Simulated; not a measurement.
# SnSb: response to strain

Aim: deform SnSb (equal xx and yy strain of +1 %) and compute stress, forces and field gradients with LAPW, PAW and all-electron datasets made for the crystal.

Computed with an electronic-structure code (DFT LDA, scalar-relativistic, unless a step's input says otherwise).

### Step 1. The system as given

It takes space group R-3m (No. 166, trigonal). Conventional cell: a = 4.307 Å, b = 4.307 Å, c = 10.721 Å, α = 90.00°, β = 90.00°, γ = 120.00°. Around Sn (site symmetry -3m) lie 6 Sb at 3.06 Å. Sb (site symmetry -3m) has 6 Sn at 3.06 Å as nearest neighbours.

Coordinates:

```
Sn Sb
1.0
     2.15341    1.24327    3.57375
    -2.15341    1.24327    3.57375
     0.00000   -2.48655    3.57375
Sn Sb
1 1
Direct
  0.00000 0.00000 0.00000
  0.50000 0.50000 0.50000
```

Atoms are numbered in the order of the input: Sn1, Sb2.

### Step 2. After the deformation

Space group R-3m before, R-3m after.

### Step 3. Full-potential LAPW

The input, input.yaml:

```yaml
crystal:
  lattice:
    - [2.1749480683, 1.2557068527, 3.5737475825]
    - [-2.1749480683, 1.2557068527, 3.5737475825]
    - [0.0, -2.5114137053, 3.5737475825]
  atoms:
    - { symbol: Sn, position: [0.0, 0.0, 0.0] }
    - { symbol: Sb, position: [0.5, 0.5, 0.5] }
kpoints:
  mp_grid: { grid: [12, 12, 12] }
  band_path:
    path:
      - [0.0, 0.0, 0.0]
      - [0.5, 0.5, 0.5]
      - [0.7510261916, 0.2489738084, 0.5]
      - [0.5, -0.2489738084, 0.2489738084]
      - [0.5, 0.0, 0.0]
      - [0.0, 0.0, 0.0]
      - [0.3744869042, -0.3744869042, 0.0]
      - [0.6255130958, 0.0, 0.3744869042]
      - [0.5, 0.0, 0.5]
    npoints: 5
scf:
  occupations: { method: fermi_dirac, width: 0.05 }
hamiltonian:
  xc: lda
  pseudopotentials: { kind: all_electron, lapw: { basis_error: 0.0005 } }
output:
  forces: true
  stress: true
  eigenvalues: true
```

On the command line:

```bash
dft run input.yaml --threads 1 --pin off --max-ram 3072MiB --backend cpu --events-out ev --progress --plain --runs-dir out
```

What it wrote (excerpt; [...] marks lines left out):

```text
LAPW: plane waves up to 7.533 Å⁻¹, error target 5.0e-4 eV per atom; small_component_spin mean_spin; Sn in spheres of 1.547 Å, 22 of its electrons in bands, Dirac shells []; Sb in spheres of 1.535 Å, 23 of its electrons in bands, Dirac shells []
[...]
Pseudopotentials: kind: all_electron
Pseudopotential: Sn, LAPW, valence charge 22, Koelling and Harmon's equation, gaussian nucleus
Pseudopotential: Sb, LAPW, valence charge 23, Koelling and Harmon's equation, gaussian nucleus
Functional definition: SPW92
[...]
Crystal: 2 atoms, lattice volume = 58.562 Å³
Basis set: ecut = 216.17854302556128 eV, 411 PW (Γ), exchange–correlation at level 2
Bands: 27, of which v1, the nominal top of the filled ones, is band 23 counted from 1 (22 counted from 0)
Symmetry: 12 space group operations
Space group: R-3m (ITA 166), of the structure as read, at distance tolerance 3.9e-5 Å
k-points: 189 of 1728
[...]
SCF iter   1: F=—  HF=-344164.661718 eV  |F-HF|=—  |Δ(HF+E_count)|=         —  Δρ=1.03e-2  dr2=7.63e-2  ethr=1.69e-4  ⟨swp⟩=3.0  Hψ=33871  notcnv=0
[...]
SCF iter   9: F=-344164.629281 eV  HF=-344164.629281 eV  |F-HF|=1.04e-8  |Δ(HF+E_count)|=   7.07e-8  Δρ=7.00e-6  dr2=4.83e-8  ethr=8.57e-10  ⟨swp⟩=2.0  Hψ=15422  notcnv=0
[...]
NSCF: frozen V_eff on 41 k-points
SCF converged after 9 iterations
Free energy (F): -344164.629281 eV
[...]
E sigma→0 (E₀):  -344164.624313 eV
Entropy (-TS):   -0.009937 eV (-4.968 meV/atom)
Fermi energy:    12.231780 eV
[...]
--- Forces (eV/Å), atoms counted from 1 ---
  atom   1  Sn     0.00000000     0.00000000     0.00000000
  atom   2  Sb    -0.00000000    -0.00000000     0.00000000
[...]
--- Stress (GPa, compression-positive) ---
       -3.281473      -0.000000      -0.000000
       -0.000000      -3.281473      -0.000000
       -0.000000      -0.000000      -3.421821
  P = ⅓ Tr σ = -3.3283 GPa (-33.283 kbar)
--- Band table (eV; the first three rows and the last of 189) ---
[...]
```

Wall time 65 s (1 thread of Arm Neoverse V2, shared host); peak memory 0.79 GiB.

Read from it: pressure -3.33 GPa; no gap.

### Step 4. PAW with frozen cores

The input, input.yaml:

```yaml
crystal:
  lattice:
    - [2.1749480683, 1.2557068527, 3.5737475825]
    - [-2.1749480683, 1.2557068527, 3.5737475825]
    - [0.0, -2.5114137053, 3.5737475825]
  atoms:
    - { symbol: Sn, position: [0.0, 0.0, 0.0] }
    - { symbol: Sb, position: [0.5, 0.5, 0.5] }
kpoints:
  mp_grid: { grid: [12, 12, 12] }
scf:
  occupations: { method: fermi_dirac, width: 0.05 }
hamiltonian:
  xc: lda
  pseudopotentials: { kind: paw }
output:
  forces: true
  stress: true
  eigenvalues: true
  efg: { contact_densities: true }
```

On the command line:

```bash
dft run input.yaml --threads 1 --pin off --max-ram 3072MiB --backend cpu --events-out ev --progress --plain --runs-dir out
```

What it wrote (excerpt; [...] marks lines left out):

```text
Sn, Sb: output.efg is read without spin–orbit coupling, which moves field gradients at and beside such atoms by some per cent and up to a factor of two; PAW files take it under magnetization.noncollinear and magnetization.spin_orbit
[...]
Pseudopotentials: kind: paw
Pseudopotential: Sn, paw, valence charge 14, recommended cutoff 420 eV (normal)
Pseudopotential: Sb, paw, valence charge 15, recommended cutoff 420 eV (normal)
[... 1 set-up line as earlier in the session ...]
[...]
Crystal: 2 atoms, lattice volume = 58.562 Å³
Basis set: ecut = 420 eV, 1139 PW (Γ)
Bands: 19, of which v1, the nominal top of the filled ones, is band 15 counted from 1 (14 counted from 0)
[... 2 set-up lines as earlier in the session ...]
k-points: 189 of 1728
[...]
  atom   1  Sn     0.00000000     0.00000000     0.00000000
  atom   2  Sb    -0.00000000    -0.00000000     0.00000000
[...]
--- Stress (GPa, compression-positive) ---
       -3.302605      -0.000000       0.000000
       -0.000000      -3.302605      -0.000000
       -0.000000      -0.000000      -3.442953
  P = ⅓ Tr σ = -3.3494 GPa (-33.494 kbar)
--- PAW observables at the nuclei: V_zz in 10²¹ V/m², potentials from the cell's mean, atoms counted from 1 ---
  atom   1  Sn V_zz =    -0.062425   η = 0.0000   by run symmetry: allowed
            electrostatic potential = -8173.021381 V   contact ρ = 1231491.225531 e/Å³
  atom   2  Sb V_zz =    +0.163622   η = 0.0000   by run symmetry: allowed
            electrostatic potential = -8409.832786 V   contact ρ = 1344765.237170 e/Å³
--- Band table (eV; the first three rows and the last of 189) ---
  k-point 0: bands = ["-19.1668", "-19.1668", "-19.1539", "-19.1534", "-19.1534", "-11.8268", "-11.8268", "-11.8152", "-11.8152", "-11.8151", "-2.1489", "6.7687", "8.6738", "8.7460", "8.7460", "13.9393", "13.9393", "13.9637", "14.9639"]
[...]
```

Wall time 11 s (1 thread of Arm Neoverse V2, shared host); peak memory 0.49 GiB.

Result: pressure -3.35 GPa; no gap; Vzz Sn1 -0.06 (η = 0.00), Sb2 0.16 (η = 0.00) (10²¹ V/m²).

### Step 5. All-electron PAW on datasets made for the crystal

input.yaml, as its differences from that of step 4:

```diff
@@ -14,3 +14,3 @@
   xc: lda
-  pseudopotentials: { kind: paw }
+  pseudopotentials: { kind: all_electron, datasets: crystal }
 output:
```

On the command line:

```bash
dft run input.yaml --threads 1 --pin off --max-ram 3072MiB --backend cpu --events-out ev --progress --plain --runs-dir out
```

What it wrote (excerpt; [...] marks lines left out):

```text
[...]
Sn, Sb: output.efg is read without spin–orbit coupling, which moves field gradients at and beside such atoms by some per cent and up to a factor of two; PAW files take it under magnetization.noncollinear and magnetization.spin_orbit
[...]
[... 1 set-up line as earlier in the session ...]
Pseudopotential: Sn, paw, valence charge 14, recommended cutoff 240 eV (normal), Koelling and Harmon's equation, gaussian nucleus
Pseudopotential: Sb, paw, valence charge 15, recommended cutoff 240 eV (normal), Koelling and Harmon's equation, gaussian nucleus
[... 1 set-up line as earlier in the session ...]
[...]
Crystal: 2 atoms, lattice volume = 58.562 Å³
Basis set: ecut = 240 eV, 531 PW (Γ)
Bands: 19, of which v1, the nominal top of the filled ones, is band 15 counted from 1 (14 counted from 0)
[... 2 set-up lines as earlier in the session ...]
[...]
  atom   1  Sn     0.00000000     0.00000000     0.00000000
  atom   2  Sb    -0.00000000     0.00000000    -0.00000000
[...]
--- Stress (GPa, compression-positive) ---
       -3.281906      -0.000000      -0.000000
       -0.000000      -3.281906      -0.000000
       -0.000000      -0.000000      -3.422220
  P = ⅓ Tr σ = -3.3287 GPa (-33.287 kbar)
--- PAW observables at the nuclei: V_zz in 10²¹ V/m², potentials from the cell's mean, atoms counted from 1 ---
  atom   1  Sn V_zz =    -0.065580   η = 0.0000   by run symmetry: allowed
            electrostatic potential = -8169.005805 V   contact ρ = 1231373.785148 e/Å³
  atom   2  Sb V_zz =    +0.161924   η = 0.0000   by run symmetry: allowed
            electrostatic potential = -8405.740518 V   contact ρ = 1344617.518988 e/Å³
--- Band table (eV; the first three rows and the last of 189) ---
  k-point 0: bands = ["-16.4157", "-16.4157", "-16.4024", "-16.4019", "-16.4019", "-9.0825", "-9.0825", "-9.0703", "-9.0703", "-9.0702", "0.5808", "9.5009", "11.4025", "11.4748", "11.4748", "16.6671", "16.6671"]
[...]
```

It took 26 s on 1 thread of Arm Neoverse V2, shared host; peak memory 0.71 GiB.

Result: pressure -3.33 GPa; no gap; Vzz Sn1 -0.07 (η = 0.00), Sb2 0.16 (η = 0.00) (10²¹ V/m²).

### Step 6. Stress and forces compared

Stress (GPa, compression positive):

```
          method     xx     yy     zz    yz    xz    xy
            LAPW  -3.28  -3.28  -3.42  0.00  0.00  0.00
             PAW  -3.30  -3.30  -3.44  0.00  0.00  0.00
crystal datasets  -3.28  -3.28  -3.42  0.00  0.00  0.00
```

| method | pressure (GPa) | Vzz Sn1 (10²¹ V/m²) | Vzz Sb2 (10²¹ V/m²) | SCF cycles, all passes |
| --- | --- | --- | --- | --- |
| LAPW | -3.33 | – | – | 9 |
| PAW | -3.35 | -0.06 | 0.16 | 6 |
| crystal datasets | -3.33 | -0.07 | 0.16 | 9 |

### Step 7. Outcome

```
                                 quantity                                              value
                                 pressure  LAPW -3.33, PAW -3.35, crystal datasets -3.33 GPa
largest shear or deviatoric stress (LAPW)                                           0.09 GPa
```

In words: The largest part of the stress beyond the pressure is 0.09 GPa in size, in the zz component; the atoms are carried along and not relaxed. No run of the undeformed cell stands beside it, so the pressure holds what the given cell had before the change. PAW: stress within 0.02 GPa of LAPW. Crystal datasets: stress within 0.01 GPa of LAPW. Spin-orbit coupling is left out, though the cell holds Sb; in elements this heavy it can shift bands and gaps by tenths of an eV.
